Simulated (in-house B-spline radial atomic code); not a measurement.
# Th¹⁴⁺: binding energies from hole states

How tightly is each shell of Th¹⁴⁺ bound, and how much do the other electrons relax when one leaves?

Program: in-house B-spline radial atomic code version 1. Level of theory: Dirac-Hartree-Fock, average of configuration, Fermi nucleus, basis-set limit. These are calculated values, not measurements, unless marked.

## 1. What is computed

| Property | Result |
| --- | --- |
| element | thorium (Z = 90) |
| charge | +14 |
| electrons | 76 |
| configuration | [Xe] 4f14 5d8 |
| Hamiltonian | Dirac-Coulomb |
| nucleus | Fermi, rms radius 5.785 fm |

Outer shells as boxes (Hund's rule):

[Xe] 4f14 5d8
```
[Xe] core
4f [↑↓][↑↓][↑↓][↑↓][↑↓][↑↓][↑↓]
5d [↑↓][↑↓][↑↓][↑ ][↑ ]
```

The boxes draw the filling by Hund's rule, which heavy ions in jj coupling don't follow; these runs average over all states of the configuration.

Settings of the run:

```ini
Z = 90
electrons = 76.0
configuration = [Xe] 4f14 5d8
hamiltonian = dirac
method = hf
spin_polarised = False
nucleus = fermi
rms_radius = 5.7848
mass_number = 232
atomic_mass = 232.038053606
speed_of_light = 137.035999084
```

This reference run was done before. Its total energy is -26454.765431 hartree, and its levels are (the highest eight at most):

```tsv
orbital	occupation	energy (eV)	<r> (bohr)
4d5/2	6	-931.23	0.3734
4f5/2	6	-594.98	0.3649
4f7/2	8	-585.18	0.3702
5s1/2	2	-531.48	0.6940
5p1/2	2	-467.20	0.7199
5p3/2	4	-417.30	0.7862
5d3/2	3.2	-320.05	0.8608
5d5/2	4.8	-312.17	0.8830
```

## 2. The 4f5/2 hole

In configurations, a minus sign after the shell means j = l − 1/2 and a plus sign j = l + 1/2; the count of electrons follows.

Settings: those of step 1 with these lines changed.

```diff
@@ -1,4 +1,4 @@
 Z = 90
-electrons = 76.0
-configuration = [Xe] 4f14 5d8
+electrons = 75.0
+configuration = 1s2 2s2 2p6 3s2 3p6 3d10 4s2 4p6 4d10 4f-5 4f+8 5s2 5p6 5d8
 hamiltonian = dirac
```

The program writes no log. Results of the run, from its result record (rounded, main fields):

```text
{
  "status": "converged",
  "iterations": 9,
  "energy [hartree]": {"total": -26433.2253607, "kinetic": 31961.7438135, "nuclear": -67074.1008102, "coulomb": 9114.44525919, "exact_exchange": -435.313623157},
  "breit [hartree]": {"gaunt": 38.74272, "retardation": -4.092714, "frequency_dependence": -0.9007559},
  "qed [hartree]": {"self_energy": 30.82272, "uehling": -7.431007, "wichmann_kroll": 0.385712},
  "recoil [hartree]": 0.03603022,
  "total_with_corrections [hartree]": -26375.6626536,
  "orbitals [hartree, bohr; first row names the columns]": [
    ["name", "occ", "eps", "<r>"],
    ["1s1/2", 2.0, -4068.9987, 0.014104],
    ["2s1/2", 2.0, -769.11534, 0.058447],
    ["2p1/2", 2.0, -740.46173, 0.047527],
    ["2p3/2", 4.0, -614.15557, 0.057443],
    ["3s1/2", 2.0, -203.63907, 0.15189],
    ["3p1/2", 2.0, -190.64826, 0.14301],
    ["3p3/2", 4.0, -161.4267, 0.16081],
    ["3d3/2", 4.0, -140.79909, 0.13903],
    ["3d5/2", 6.0, -134.91593, 0.14439],
    ["4s1/2", 2.0, -60.368726, 0.33017],
    ["4p1/2", 2.0, -54.480394, 0.32902],
    ["4p3/2", 4.0, -46.823388, 0.36286],
    ["4d3/2", 4.0, -37.325464, 0.3608],
    ["4d5/2", 6.0, -36.000271, 0.37103],
    ["4f5/2", 5.0, -23.649873, 0.36069],
    ["4f7/2", 8.0, -23.324456, 0.36561],
    ["5s1/2", 2.0, -20.827701, 0.68552],
    ["5p1/2", 2.0, -18.427834, 0.70975],
    ["5p3/2", 4.0, -16.52889, 0.77346],
    ["5d3/2", 3.2, -12.876935, 0.84135],
    ["5d5/2", 4.8, -12.577781, 0.86201]
  ],
  "sum_r [bohr^k]": {"-1": 745.3916, "1": 27.00735, "2": 16.53563},
  "energy_minus_base [hartree]": 21.5400698,
  "energy_minus_base_with_corrections [hartree]": 21.5451097
}
```

It took 1.7 s on 1 thread, shared host.

energy_minus_base is the energy less that of the reference run.

## 3. The 4f7/2 hole

Settings: those of step 2 with these lines changed.

```diff
@@ -2,3 +2,3 @@
 electrons = 75.0
-configuration = 1s2 2s2 2p6 3s2 3p6 3d10 4s2 4p6 4d10 4f-5 4f+8 5s2 5p6 5d8
+configuration = 1s2 2s2 2p6 3s2 3p6 3d10 4s2 4p6 4d10 4f-6 4f+7 5s2 5p6 5d8
 hamiltonian = dirac
```

Results of the run:

```text
{
  "status": "converged",
  "iterations": 9,
  "energy [hartree]": {"total": -26433.5765794, "kinetic": 31962.7448759, "nuclear": -67076.4370645, "coulomb": 9115.4648542, "exact_exchange": -435.349244924},
  "breit [hartree]": {"gaunt": 38.75291, "retardation": -4.092687, "frequency_dependence": -0.9005856},
  "qed [hartree]": {"self_energy": 30.82135, "uehling": -7.430979, "wichmann_kroll": 0.3857105},
  "recoil [hartree]": 0.03602876,
  "total_with_corrections [hartree]": -26376.0048387,
  "orbitals [hartree, bohr; first row names the columns]": [
    ["name", "occ", "eps", "<r>"],
    ["1s1/2", 2.0, -4068.9721, 0.014104],
    ["2s1/2", 2.0, -769.08707, 0.058447],
    ["2p1/2", 2.0, -740.43504, 0.047527],
    ["2p3/2", 4.0, -614.12615, 0.057442],
    ["3s1/2", 2.0, -203.61504, 0.15189],
    ["3p1/2", 2.0, -190.66268, 0.14304],
    ["3p3/2", 4.0, -161.37944, 0.1608],
    ["3d3/2", 4.0, -140.84727, 0.1391],
    ["3d5/2", 6.0, -134.83991, 0.14434],
    ["4s1/2", 2.0, -60.359076, 0.3302],
    ["4p1/2", 2.0, -54.540405, 0.32902],
    ["4p3/2", 4.0, -46.784399, 0.36292],
    ["4d3/2", 4.0, -37.44451, 0.36065],
    ["4d5/2", 6.0, -35.91025, 0.37123],
    ["4f5/2", 6.0, -23.683965, 0.36062],
    ["4f7/2", 7.0, -23.284893, 0.36583],
    ["5s1/2", 2.0, -20.825951, 0.68557],
    ["5p1/2", 2.0, -18.435333, 0.70958],
    ["5p3/2", 4.0, -16.524233, 0.77363],
    ["5d3/2", 3.2, -12.885293, 0.84094],
    ["5d5/2", 4.8, -12.570765, 0.86242]
  ],
  "sum_r [bohr^k]": {"-1": 745.4175, "1": 27.00554, "2": 16.53546},
  "energy_minus_base [hartree]": 21.1888512,
  "energy_minus_base_with_corrections [hartree]": 21.2029247
}
```

Run time: 1.7 s. Hardware: 1 thread, shared host.

## 4. The 5s hole

Settings: those of step 3 with these lines changed.

```diff
@@ -2,3 +2,3 @@
 electrons = 75.0
-configuration = 1s2 2s2 2p6 3s2 3p6 3d10 4s2 4p6 4d10 4f-6 4f+7 5s2 5p6 5d8
+configuration = 1s2 2s2 2p6 3s2 3p6 3d10 4s2 4p6 4d10 4f14 5s1 5p6 5d8
 hamiltonian = dirac
```

Results of the run:

```text
{
  "status": "converged",
  "iterations": 9,
  "energy [hartree]": {"total": -26435.2973144, "kinetic": 31955.3206341, "nuclear": -67106.4223257, "coulomb": 9152.21901055, "exact_exchange": -436.414633357},
  "breit [hartree]": {"gaunt": 38.71769, "retardation": -4.088313, "frequency_dependence": -0.9006208},
  "qed [hartree]": {"self_energy": 30.78752, "uehling": -7.423036, "wichmann_kroll": 0.3853181},
  "recoil [hartree]": 0.03599203,
  "total_with_corrections [hartree]": -26377.7827652,
  "orbitals [hartree, bohr; first row names the columns]": [
    ["name", "occ", "eps", "<r>"],
    ["1s1/2", 2.0, -4068.5001, 0.014104],
    ["2s1/2", 2.0, -768.47441, 0.058444],
    ["2p1/2", 2.0, -739.86023, 0.047523],
    ["2p3/2", 4.0, -613.5269, 0.057437],
    ["3s1/2", 2.0, -202.88587, 0.15192],
    ["3p1/2", 2.0, -189.94063, 0.14303],
    ["3p3/2", 4.0, -160.68315, 0.16082],
    ["3d3/2", 4.0, -140.126, 0.13909],
    ["3d5/2", 6.0, -134.16887, 0.14439],
    ["4s1/2", 2.0, -59.792737, 0.33134],
    ["4p1/2", 2.0, -53.981057, 0.32989],
    ["4p3/2", 4.0, -46.319682, 0.36395],
    ["4d3/2", 4.0, -36.937771, 0.36223],
    ["4d5/2", 6.0, -35.506501, 0.37278],
    ["4f5/2", 6.0, -23.152838, 0.36391],
    ["4f7/2", 8.0, -22.791123, 0.36912],
    ["5s1/2", 1.0, -20.704318, 0.68892],
    ["5p1/2", 2.0, -18.174582, 0.71488],
    ["5p3/2", 4.0, -16.309687, 0.78],
    ["5d3/2", 3.2, -12.762871, 0.84819],
    ["5d5/2", 4.8, -12.461906, 0.86947]
  ],
  "sum_r [bohr^k]": {"-1": 745.7505, "1": 26.85238, "2": 16.40307},
  "energy_minus_base [hartree]": 19.4681162,
  "energy_minus_base_with_corrections [hartree]": 19.4249981
}
```

Wall time 1.7 s (1 thread, shared host).

## 5. The 5p1/2 hole

Settings: those of step 4 with these lines changed.

```diff
@@ -2,3 +2,3 @@
 electrons = 75.0
-configuration = 1s2 2s2 2p6 3s2 3p6 3d10 4s2 4p6 4d10 4f14 5s1 5p6 5d8
+configuration = 1s2 2s2 2p6 3s2 3p6 3d10 4s2 4p6 4d10 4f14 5s2 5p-1 5p+4 5d8
 hamiltonian = dirac
```

Results of the run:

```text
{
  "status": "converged",
  "iterations": 9,
  "energy [hartree]": {"total": -26437.6557924, "kinetic": 31958.6419462, "nuclear": -67113.9254794, "coulomb": 9154.33935639, "exact_exchange": -436.71161563},
  "breit [hartree]": {"gaunt": 38.70314, "retardation": -4.086812, "frequency_dependence": -0.9010413},
  "qed [hartree]": {"self_energy": 30.81407, "uehling": -7.429304, "wichmann_kroll": 0.3856118},
  "recoil [hartree]": 0.03603868,
  "total_with_corrections [hartree]": -26380.1340922,
  "orbitals [hartree, bohr; first row names the columns]": [
    ["name", "occ", "eps", "<r>"],
    ["1s1/2", 2.0, -4068.4978, 0.014104],
    ["2s1/2", 2.0, -768.46143, 0.058442],
    ["2p1/2", 2.0, -739.82081, 0.047524],
    ["2p3/2", 4.0, -613.50497, 0.057437],
    ["3s1/2", 2.0, -202.86983, 0.1519],
    ["3p1/2", 2.0, -189.89105, 0.14305],
    ["3p3/2", 4.0, -160.65452, 0.16082],
    ["3d3/2", 4.0, -140.08918, 0.13909],
    ["3d5/2", 6.0, -134.13754, 0.14439],
    ["4s1/2", 2.0, -59.789315, 0.33097],
    ["4p1/2", 2.0, -53.917699, 0.33033],
    ["4p3/2", 4.0, -46.296562, 0.36406],
    ["4d3/2", 4.0, -36.895527, 0.36217],
    ["4d5/2", 6.0, -35.479454, 0.3729],
    ["4f5/2", 6.0, -23.114524, 0.36386],
    ["4f7/2", 8.0, -22.761342, 0.36929],
    ["5s1/2", 2.0, -20.536518, 0.6899],
    ["5p1/2", 1.0, -18.304066, 0.71384],
    ["5p3/2", 4.0, -16.365746, 0.77903],
    ["5d3/2", 3.2, -12.684121, 0.85083],
    ["5d5/2", 4.8, -12.47084, 0.86913]
  ],
  "sum_r [bohr^k]": {"-1": 745.834, "1": 26.83235, "2": 16.37038},
  "energy_minus_base [hartree]": 17.1096381,
  "energy_minus_base_with_corrections [hartree]": 17.0736712
}
```

Wall time 1.7 s (1 thread, shared host).

## 6. The 5p3/2 hole

Settings: those of step 5 with these lines changed.

```diff
@@ -2,3 +2,3 @@
 electrons = 75.0
-configuration = 1s2 2s2 2p6 3s2 3p6 3d10 4s2 4p6 4d10 4f14 5s2 5p-1 5p+4 5d8
+configuration = 1s2 2s2 2p6 3s2 3p6 3d10 4s2 4p6 4d10 4f14 5s2 5p-2 5p+3 5d8
 hamiltonian = dirac
```

Results of the run:

```text
{
  "status": "converged",
  "iterations": 9,
  "energy [hartree]": {"total": -26439.4760896, "kinetic": 31965.5555308, "nuclear": -67127.9672044, "coulomb": 9159.79399863, "exact_exchange": -436.858414639},
  "breit [hartree]": {"gaunt": 38.72046, "retardation": -4.086858, "frequency_dependence": -0.897629},
  "qed [hartree]": {"self_energy": 30.81407, "uehling": -7.430406, "wichmann_kroll": 0.3856778},
  "recoil [hartree]": 0.03600658,
  "total_with_corrections [hartree]": -26381.9347681,
  "orbitals [hartree, bohr; first row names the columns]": [
    ["name", "occ", "eps", "<r>"],
    ["1s1/2", 2.0, -4068.369, 0.014104],
    ["2s1/2", 2.0, -768.36857, 0.058443],
    ["2p1/2", 2.0, -739.74528, 0.047523],
    ["2p3/2", 4.0, -613.40474, 0.057438],
    ["3s1/2", 2.0, -202.78524, 0.1519],
    ["3p1/2", 2.0, -189.82863, 0.14303],
    ["3p3/2", 4.0, -160.56212, 0.16084],
    ["3d3/2", 4.0, -140.01072, 0.13909],
    ["3d5/2", 6.0, -134.05108, 0.14439],
    ["4s1/2", 2.0, -59.70865, 0.33105],
    ["4p1/2", 2.0, -53.878526, 0.32996],
    ["4p3/2", 4.0, -46.203894, 0.36461],
    ["4d3/2", 4.0, -36.833967, 0.36243],
    ["4d5/2", 6.0, -35.398155, 0.37297],
    ["4f5/2", 6.0, -23.047813, 0.36423],
    ["4f7/2", 8.0, -22.683406, 0.36939],
    ["5s1/2", 2.0, -20.505103, 0.68984],
    ["5p1/2", 2.0, -18.198351, 0.71501],
    ["5p3/2", 3.0, -16.349939, 0.77921],
    ["5d3/2", 3.2, -12.732395, 0.84946],
    ["5d5/2", 4.8, -12.38769, 0.87197]
  ],
  "sum_r [bohr^k]": {"-1": 745.9901, "1": 26.78538, "2": 16.29294},
  "energy_minus_base [hartree]": 15.289341,
  "energy_minus_base_with_corrections [hartree]": 15.2729952
}
```

It took 1.7 s on 1 thread, shared host.

## 7. The 5d hole

Settings: those of step 6 with these lines changed.

```diff
@@ -2,3 +2,3 @@
 electrons = 75.0
-configuration = 1s2 2s2 2p6 3s2 3p6 3d10 4s2 4p6 4d10 4f14 5s2 5p-2 5p+3 5d8
+configuration = 1s2 2s2 2p6 3s2 3p6 3d10 4s2 4p6 4d10 4f14 5s2 5p6 5d7
 hamiltonian = dirac
```

Results of the run:

```text
{
  "status": "converged",
  "iterations": 9,
  "energy [hartree]": {"total": -26443.2133591, "kinetic": 31969.9051053, "nuclear": -67141.6547414, "coulomb": 9166.17449727, "exact_exchange": -437.638220238},
  "breit [hartree]": {"gaunt": 38.73492, "retardation": -4.08973, "frequency_dependence": -0.9000745},
  "qed [hartree]": {"self_energy": 30.81749, "uehling": -7.43034, "wichmann_kroll": 0.3856771},
  "recoil [hartree]": 0.03601089,
  "total_with_corrections [hartree]": -26385.6594086,
  "orbitals [hartree, bohr; first row names the columns]": [
    ["name", "occ", "eps", "<r>"],
    ["1s1/2", 2.0, -4068.2306, 0.014104],
    ["2s1/2", 2.0, -768.27274, 0.058444],
    ["2p1/2", 2.0, -739.63802, 0.047524],
    ["2p3/2", 4.0, -613.31231, 0.057438],
    ["3s1/2", 2.0, -202.70129, 0.1519],
    ["3p1/2", 2.0, -189.73991, 0.14303],
    ["3p3/2", 4.0, -160.48288, 0.16082],
    ["3d3/2", 4.0, -139.92066, 0.1391],
    ["3d5/2", 6.0, -133.96379, 0.14439],
    ["4s1/2", 2.0, -59.632455, 0.33102],
    ["4p1/2", 2.0, -53.791038, 0.32999],
    ["4p3/2", 4.0, -46.136156, 0.36422],
    ["4d3/2", 4.0, -36.742534, 0.36253],
    ["4d5/2", 6.0, -35.313424, 0.37313],
    ["4f5/2", 6.0, -22.961164, 0.36434],
    ["4f7/2", 8.0, -22.600261, 0.36959],
    ["5s1/2", 2.0, -20.521988, 0.69067],
    ["5p1/2", 2.0, -18.134488, 0.71564],
    ["5p3/2", 4.0, -16.271522, 0.78048],
    ["5d3/2", 2.8, -12.700552, 0.85084],
    ["5d5/2", 4.2, -12.403304, 0.87211]
  ],
  "sum_r [bohr^k]": {"-1": 746.1421, "1": 26.71604, "2": 16.15675},
  "energy_minus_base [hartree]": 11.5520714,
  "energy_minus_base_with_corrections [hartree]": 11.5483547
}
```

It took 1.6 s on 1 thread, shared host.

## 8. Binding energies

| hole | ΔSCF (eV) | with Breit, QED, recoil (eV) | −ε of the parent (eV) | −ε less ΔSCF (eV) |
| --- | --- | --- | --- | --- |
| 4f5/2 | 586.14 | 586.27 | 594.98 | 8.84 |
| 4f7/2 | 576.58 | 576.96 | 585.18 | 8.60 |
| 5s | 529.75 | 528.58 | 531.48 | 1.73 |
| 5p1/2 | 465.58 | 464.60 | 467.20 | 1.62 |
| 5p3/2 | 416.04 | 415.60 | 417.30 | 1.26 |
| 5d | 314.35 | 314.25 | - | - |

**Reading.** Relaxation of the remaining electrons brings each binding energy under −ε, by 8.8 eV for 4f5/2 and 1.26 eV for 5p3/2. The spin-orbit splitting of the 4f hole is 9.31 eV with those corrections. A dash stands where an open shell is averaged over j, so that no single parent level belongs to the hole. Values are for the free ion, measured from the vacuum level.
